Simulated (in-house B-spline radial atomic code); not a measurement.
**Md¹³⁺: excited configurations**

Aim: the energies of several excited configurations of Md¹³⁺ above a reference configuration, each from its own self-consistent run.

The numbers are computed with in-house B-spline radial atomic code version 1 (Dirac-Hartree-Fock, average of configuration, Fermi nucleus, basis-set limit), except any that are marked as measured or tabulated.

## 1. What is computed

| Property | Result |
| --- | --- |
| element | mendelevium (Z = 101) |
| charge | +13 |
| electrons | 88 |
| configuration | [Xe] 4f14 5d10 5f6 6s2 6p2 |
| Hamiltonian | Dirac-Coulomb |
| nucleus | Fermi, rms radius 5.892 fm |

The outer shells:

[Xe] 4f14 5d10 5f6 6s2 6p2
```
[Xe] core
4f [↑↓][↑↓][↑↓][↑↓][↑↓][↑↓][↑↓]
5d [↑↓][↑↓][↑↓][↑↓][↑↓]
5f [↑ ][↑ ][↑ ][↑ ][↑ ][↑ ][  ]
6s [↑↓]
6p [↑ ][↑ ][  ]
```

The boxes only draw the lowest term's filling; these runs average over all states of the configuration.

Settings of the run:

```ini
Z = 101
electrons = 88.0
configuration = [Xe] 4f14 5d10 5f6 6s2 6p2
hamiltonian = dirac
method = hf
spin_polarised = False
nucleus = fermi
rms_radius = 5.892056891708521
mass_number = 258
atomic_mass = 258.098433634
speed_of_light = 137.035999084
```

From the earlier run of the reference: total energy -35744.111246 hartree. Levels, eight at most:

```
orbital  occupation  energy (eV)  <r> (bohr)
  5p3/2           4      -542.98      0.6458
  5d3/2           4      -410.23      0.6928
  5d5/2           6      -393.53      0.7164
  6s1/2           2      -282.51       1.094
  6p1/2    0.666667      -252.07       1.154
  5f5/2     2.57143      -245.07      0.8419
  5f7/2     3.42857      -242.12      0.8547
  6p3/2     1.33333      -223.87       1.286
```

## 2. [Xe] 4f14 5d9 5f6 5g1 6s2 6p2

Changes to the settings of step 1:

```diff
@@ -2,3 +2,3 @@
 electrons = 88.0
-configuration = [Xe] 4f14 5d10 5f6 6s2 6p2
+configuration = [Xe] 4f14 5d9 5f6 5g1 6s2 6p2
 hamiltonian = dirac
```

From the run's result record (rounded, not every field):

```text
{
  "status": "converged",
  "iterations": 9,
  "energy [hartree]": {"total": -35734.0261846, "kinetic": 46306.8160726, "nuclear": -93802.5706707, "coulomb": 12301.485792, "exact_exchange": -539.757378629},
  "breit [hartree]": {"gaunt": 59.38127, "retardation": -6.177599, "frequency_dependence": -1.580908},
  "qed [hartree]": {"self_energy": 51.57143, "uehling": -15.02582, "wichmann_kroll": 0.8806017},
  "recoil [hartree]": 0.04093211,
  "total_with_corrections [hartree]": -35644.9362774,
  "orbitals [hartree, bohr; first row names the columns]": [
    ["name", "occ", "eps", "<r>"],
    ["1s1/2", 2.0, -5399.8934, 0.011811],
    ["2s1/2", 2.0, -1061.7545, 0.04864],
    ["2p1/2", 2.0, -1026.8296, 0.038831],
    ["2p3/2", 4.0, -800.31084, 0.050331],
    ["3s1/2", 2.0, -286.43245, 0.12724],
    ["3p1/2", 2.0, -270.40783, 0.1189],
    ["3p3/2", 4.0, -216.47729, 0.13936],
    ["3d3/2", 4.0, -191.81464, 0.11968],
    ["3d5/2", 6.0, -181.6059, 0.12554],
    ["4s1/2", 2.0, -85.605006, 0.27419],
    ["4p1/2", 2.0, -78.105071, 0.27117],
    ["4p3/2", 4.0, -63.206993, 0.30885],
    ["4d3/2", 4.0, -51.455812, 0.30267],
    ["4d5/2", 6.0, -48.81004, 0.31357],
    ["5s1/2", 2.0, -27.477093, 0.55489],
    ["5p1/2", 2.0, -24.22445, 0.57051],
    ["5p3/2", 4.0, -20.245847, 0.64321],
    ["4f5/2", 6.0, -33.337905, 0.29569],
    ["4f7/2", 8.0, -32.607733, 0.30085],
    ["5d3/2", 3.6, -15.393176, 0.68841],
    ["5d5/2", 5.4, -14.772421, 0.71148],
    ["5f5/2", 2.5714, -9.258378, 0.83111],
    ["5f7/2", 3.4286, -9.1458014, 0.84343],
    ["5g7/2", 0.44444, -4.536815, 1.3912],
    ["5g9/2", 0.55556, -4.5394416, 1.3924],
    ["6s1/2", 2.0, -10.551033, 1.0845],
    ["6p1/2", 0.66667, -9.4180356, 1.1434],
    ["6p3/2", 1.3333, -8.3538866, 1.2734]
  ],
  "sum_r [bohr^k]": {"-1": 929.0612, "1": 34.47463, "2": 24.99086},
  "energy_minus_base [hartree]": 10.0850618,
  "energy_minus_base_with_corrections [hartree]": 10.0743832
}
```

Run time: 1.1 s. Hardware: 1 thread, shared host.

energy_minus_base is the energy less that of the reference run.

## 3. Configuration [Xe] 4f14 5d9 5f6 6s2 6p2 10g1

Changes to the settings of step 2:

```diff
@@ -2,3 +2,3 @@
 electrons = 88.0
-configuration = [Xe] 4f14 5d9 5f6 5g1 6s2 6p2
+configuration = [Xe] 4f14 5d9 5f6 6s2 6p2 10g1
 hamiltonian = dirac
```

From the record:

```text
{
  "status": "converged",
  "iterations": 9,
  "energy [hartree]": {"total": -35730.5808484, "kinetic": 46303.6470294, "nuclear": -93745.8379037, "coulomb": 12251.1853949, "exact_exchange": -539.57536903},
  "breit [hartree]": {"gaunt": 59.38402, "retardation": -6.177983, "frequency_dependence": -1.580962},
  "qed [hartree]": {"self_energy": 51.57215, "uehling": -15.026, "wichmann_kroll": 0.8806117},
  "recoil [hartree]": 0.04092869,
  "total_with_corrections [hartree]": -35641.4880801,
  "orbitals [hartree, bohr; first row names the columns]": [
    ["name", "occ", "eps", "<r>"],
    ["1s1/2", 2.0, -5400.4574, 0.011811],
    ["2s1/2", 2.0, -1062.3221, 0.04864],
    ["2p1/2", 2.0, -1027.3963, 0.038831],
    ["2p3/2", 4.0, -800.87864, 0.050332],
    ["3s1/2", 2.0, -287.00706, 0.12724],
    ["3p1/2", 2.0, -270.98158, 0.1189],
    ["3p3/2", 4.0, -217.05299, 0.13937],
    ["3d3/2", 4.0, -192.38849, 0.11968],
    ["3d5/2", 6.0, -182.18033, 0.12555],
    ["4s1/2", 2.0, -86.192083, 0.2742],
    ["4p1/2", 2.0, -78.691574, 0.27119],
    ["4p3/2", 4.0, -63.795677, 0.30887],
    ["4d3/2", 4.0, -52.043527, 0.30269],
    ["4d5/2", 6.0, -49.398361, 0.3136],
    ["5s1/2", 2.0, -28.070204, 0.55472],
    ["5p1/2", 2.0, -24.815865, 0.57028],
    ["5p3/2", 4.0, -20.832945, 0.64269],
    ["4f5/2", 6.0, -33.924256, 0.29572],
    ["4f7/2", 8.0, -33.194393, 0.30088],
    ["5d3/2", 3.6, -15.973841, 0.68729],
    ["5d5/2", 5.4, -15.350982, 0.71014],
    ["5f5/2", 2.5714, -9.8167465, 0.82577],
    ["5f7/2", 3.4286, -9.7025324, 0.83776],
    ["6s1/2", 2.0, -11.077959, 1.0779],
    ["6p1/2", 0.66667, -9.9330364, 1.1344],
    ["6p3/2", 1.3333, -8.8429432, 1.2605],
    ["10g7/2", 0.44444, -1.0821209, 8.9439],
    ["10g9/2", 0.55556, -1.0815965, 8.9493]
  ],
  "sum_r [bohr^k]": {"-1": 928.4995, "1": 41.94664, "2": 113.1504},
  "energy_minus_base [hartree]": 13.530398,
  "energy_minus_base_with_corrections [hartree]": 13.5225805
}
```

Wall time 1.2 s (1 thread, shared host).

## 4. Configuration [Xe] 4f14 5d9 5f6 6s2 6p2 8p1

Changes to the settings of step 3:

```diff
@@ -2,3 +2,3 @@
 electrons = 88.0
-configuration = [Xe] 4f14 5d9 5f6 6s2 6p2 10g1
+configuration = [Xe] 4f14 5d9 5f6 6s2 6p2 8p1
 hamiltonian = dirac
```

From the record:

```text
{
  "status": "converged",
  "iterations": 9,
  "energy [hartree]": {"total": -35732.7434069, "kinetic": 46306.1000723, "nuclear": -93768.9802628, "coulomb": 12269.7507789, "exact_exchange": -539.613995418},
  "breit [hartree]": {"gaunt": 59.38705, "retardation": -6.178441, "frequency_dependence": -1.581105},
  "qed [hartree]": {"self_energy": 51.57253, "uehling": -15.02604, "wichmann_kroll": 0.8806149},
  "recoil [hartree]": 0.04093141,
  "total_with_corrections [hartree]": -35643.6478644,
  "orbitals [hartree, bohr; first row names the columns]": [
    ["name", "occ", "eps", "<r>"],
    ["1s1/2", 2.0, -5400.2299, 0.011811],
    ["2s1/2", 2.0, -1062.0997, 0.04864],
    ["2p1/2", 2.0, -1027.1731, 0.038832],
    ["2p3/2", 4.0, -800.65656, 0.050332],
    ["3s1/2", 2.0, -286.78936, 0.12724],
    ["3p1/2", 2.0, -270.7637, 0.1189],
    ["3p3/2", 4.0, -216.83585, 0.13937],
    ["3d3/2", 4.0, -192.1703, 0.11968],
    ["3d5/2", 6.0, -181.96238, 0.12555],
    ["4s1/2", 2.0, -85.978879, 0.2742],
    ["4p1/2", 2.0, -78.478411, 0.27119],
    ["4p3/2", 4.0, -63.583299, 0.30887],
    ["4d3/2", 4.0, -51.830428, 0.3027],
    ["4d5/2", 6.0, -49.185477, 0.31361],
    ["5s1/2", 2.0, -27.862197, 0.55474],
    ["5p1/2", 2.0, -24.607978, 0.5703],
    ["5p3/2", 4.0, -20.625778, 0.64274],
    ["4f5/2", 6.0, -33.71076, 0.29574],
    ["4f7/2", 8.0, -32.980986, 0.30089],
    ["5d3/2", 3.6, -15.76642, 0.68743],
    ["5d5/2", 5.4, -15.143794, 0.7103],
    ["5f5/2", 2.5714, -9.610794, 0.82631],
    ["5f7/2", 3.4286, -9.4967314, 0.83834],
    ["6s1/2", 2.0, -10.878956, 1.0783],
    ["6p1/2", 0.66667, -9.735043, 1.1342],
    ["6p3/2", 1.3333, -8.647321, 1.2604],
    ["8p1/2", 0.33333, -3.3823861, 3.087],
    ["8p3/2", 0.66667, -3.1758681, 3.2902]
  ],
  "sum_r [bohr^k]": {"-1": 928.7286, "1": 36.22822, "2": 34.07921},
  "energy_minus_base [hartree]": 11.3678395,
  "energy_minus_base_with_corrections [hartree]": 11.3627961
}
```

It took 0.95 s on 1 thread, shared host.

## 5. Configuration [Xe] 4f13 5d10 5f6 6s2 6p2 6g1

Changes to the settings of step 4:

```diff
@@ -2,3 +2,3 @@
 electrons = 88.0
-configuration = [Xe] 4f14 5d9 5f6 6s2 6p2 8p1
+configuration = [Xe] 4f13 5d10 5f6 6s2 6p2 6g1
 hamiltonian = dirac
```

From the record:

```text
{
  "status": "converged",
  "iterations": 10,
  "energy [hartree]": {"total": -35715.2969643, "kinetic": 46292.3231861, "nuclear": -93690.1672616, "coulomb": 12219.8838038, "exact_exchange": -537.3366926},
  "breit [hartree]": {"gaunt": 59.39676, "retardation": -6.181797, "frequency_dependence": -1.582039},
  "qed [hartree]": {"self_energy": 51.58022, "uehling": -15.02743, "wichmann_kroll": 0.880696},
  "recoil [hartree]": 0.04094306,
  "total_with_corrections [hartree]": -35626.1896234,
  "orbitals [hartree, bohr; first row names the columns]": [
    ["name", "occ", "eps", "<r>"],
    ["1s1/2", 2.0, -5401.0314, 0.011811],
    ["2s1/2", 2.0, -1062.983, 0.048642],
    ["2p1/2", 2.0, -1028.0344, 0.038834],
    ["2p3/2", 4.0, -801.54627, 0.050335],
    ["3s1/2", 2.0, -287.78008, 0.12723],
    ["3p1/2", 2.0, -271.74601, 0.11889],
    ["3p3/2", 4.0, -217.81212, 0.13934],
    ["3d3/2", 4.0, -193.14002, 0.11965],
    ["3d5/2", 6.0, -182.93436, 0.12551],
    ["4s1/2", 2.0, -86.692124, 0.27358],
    ["4p1/2", 2.0, -79.18911, 0.27049],
    ["4p3/2", 4.0, -64.190672, 0.30786],
    ["4d3/2", 4.0, -52.436794, 0.30108],
    ["4d5/2", 6.0, -49.765909, 0.31182],
    ["5s1/2", 2.0, -28.054513, 0.55179],
    ["5p1/2", 2.0, -24.801391, 0.5669],
    ["5p3/2", 4.0, -20.754674, 0.63867],
    ["4f5/2", 5.5714, -34.411185, 0.29337],
    ["4f7/2", 7.4286, -33.671017, 0.2984],
    ["5d3/2", 4.0, -15.824683, 0.68221],
    ["5d5/2", 6.0, -15.186793, 0.70508],
    ["5f5/2", 2.5714, -9.6329845, 0.81648],
    ["5f7/2", 3.4286, -9.5151471, 0.82863],
    ["6s1/2", 2.0, -10.830879, 1.0751],
    ["6p1/2", 0.66667, -9.6848495, 1.1318],
    ["6p3/2", 1.3333, -8.5940763, 1.2591],
    ["6g7/2", 0.44444, -3.1653098, 2.4825],
    ["6g9/2", 0.55556, -3.1637589, 2.4864]
  ],
  "sum_r [bohr^k]": {"-1": 927.9484, "1": 35.6874, "2": 29.92921},
  "energy_minus_base [hartree]": 28.8142821,
  "energy_minus_base_with_corrections [hartree]": 28.8210371
}
```

Wall time 1.1 s (1 thread, shared host).

## 6. [Xe] 4f14 5d10 5f7 6s2 6p1

Changes to the settings of step 5:

```diff
@@ -2,3 +2,3 @@
 electrons = 88.0
-configuration = [Xe] 4f13 5d10 5f6 6s2 6p2 6g1
+configuration = [Xe] 4f14 5d10 5f7 6s2 6p1
 hamiltonian = dirac
```

From the record:

```text
{
  "status": "converged",
  "iterations": 9,
  "energy [hartree]": {"total": -35744.274276, "kinetic": 46314.4567647, "nuclear": -93877.3646496, "coulomb": 12361.3009337, "exact_exchange": -542.667324786},
  "breit [hartree]": {"gaunt": 59.37919, "retardation": -6.17759, "frequency_dependence": -1.579818},
  "qed [hartree]": {"self_energy": 51.56496, "uehling": -15.02438, "wichmann_kroll": 0.8805123},
  "recoil [hartree]": 0.04092043,
  "total_with_corrections [hartree]": -35655.1904887,
  "orbitals [hartree, bohr; first row names the columns]": [
    ["name", "occ", "eps", "<r>"],
    ["1s1/2", 2.0, -5399.1268, 0.011811],
    ["2s1/2", 2.0, -1060.9535, 0.04864],
    ["2p1/2", 2.0, -1026.033, 0.038831],
    ["2p3/2", 4.0, -799.50956, 0.050332],
    ["3s1/2", 2.0, -285.64706, 0.12725],
    ["3p1/2", 2.0, -269.61982, 0.11891],
    ["3p3/2", 4.0, -215.69753, 0.13938],
    ["3d3/2", 4.0, -191.03173, 0.11969],
    ["3d5/2", 6.0, -180.82452, 0.12555],
    ["4s1/2", 2.0, -84.881167, 0.27428],
    ["4p1/2", 2.0, -77.381639, 0.27128],
    ["4p3/2", 4.0, -62.496349, 0.30902],
    ["4d3/2", 4.0, -50.751585, 0.30255],
    ["4d5/2", 6.0, -48.109303, 0.31345],
    ["5s1/2", 2.0, -26.898671, 0.55721],
    ["5p1/2", 2.0, -23.675198, 0.57343],
    ["5p3/2", 4.0, -19.749208, 0.64729],
    ["4f5/2", 6.0, -32.627045, 0.29606],
    ["4f7/2", 8.0, -31.898453, 0.30124],
    ["5d3/2", 4.0, -14.89837, 0.69493],
    ["5d5/2", 6.0, -14.290657, 0.71898],
    ["5f5/2", 3.0, -8.8393929, 0.84933],
    ["5f7/2", 4.0, -8.7347461, 0.86251],
    ["6s1/2", 2.0, -10.217613, 1.0987],
    ["6p1/2", 0.33333, -9.1542852, 1.1617],
    ["6p3/2", 0.66667, -8.1435208, 1.2953]
  ],
  "sum_r [bohr^k]": {"-1": 929.8017, "1": 33.67624, "2": 22.97147},
  "energy_minus_base [hartree]": -0.163029557,
  "energy_minus_base_with_corrections [hartree]": -0.179828173
}
```

Run time: 0.84 s. Hardware: 1 thread, shared host.

## 7. Energies above the reference

| net move | configuration | energy above the reference (eV) | with Breit, QED, recoil (eV) | largest <r> (bohr) |
| --- | --- | --- | --- | --- |
| 6p → 5f | [Xe] 4f14 5d10 5f7 6s2 6p1 | -4.436 | -4.893 | 1.30 |
| 5d → 5g | [Xe] 4f14 5d9 5f6 5g1 6s2 6p2 | 274.43 | 274.14 | 1.39 |
| 5d → 8p | [Xe] 4f14 5d9 5f6 6s2 6p2 8p1 | 309.33 | 309.20 | 3.29 |
| 5d → 10g | [Xe] 4f14 5d9 5f6 6s2 6p2 10g1 | 368.18 | 367.97 | 8.95 |
| 4f → 6g | [Xe] 4f13 5d10 5f6 6s2 6p2 6g1 | 784.08 | 784.26 | 2.49 |

Quantum defects of the promoted electron, δ = n − ζ/√(−2ε) with ζ = 14 and ε its orbital energy in hartree:

| promotion | δ |
| --- | --- |
| 5d → 8p | 2.504 |
| 5d → 10g | 0.482 |

**Reading.** At the bottom stands 6p → 5f (-4.436 eV), at the top 4f → 6g (784.08 eV). A negative value (6p → 5f) means that this method puts that configuration under the reference. Koopmans' estimate of the ionisation threshold is 223.87 eV; 4 configurations exceed it and could autoionise. Two partly filled shells share a symmetry and can mix in the average, which may lower the energy, for: 5d → 8p; 4f → 6g. These are averages over configurations, without correlation, not spectroscopic levels.
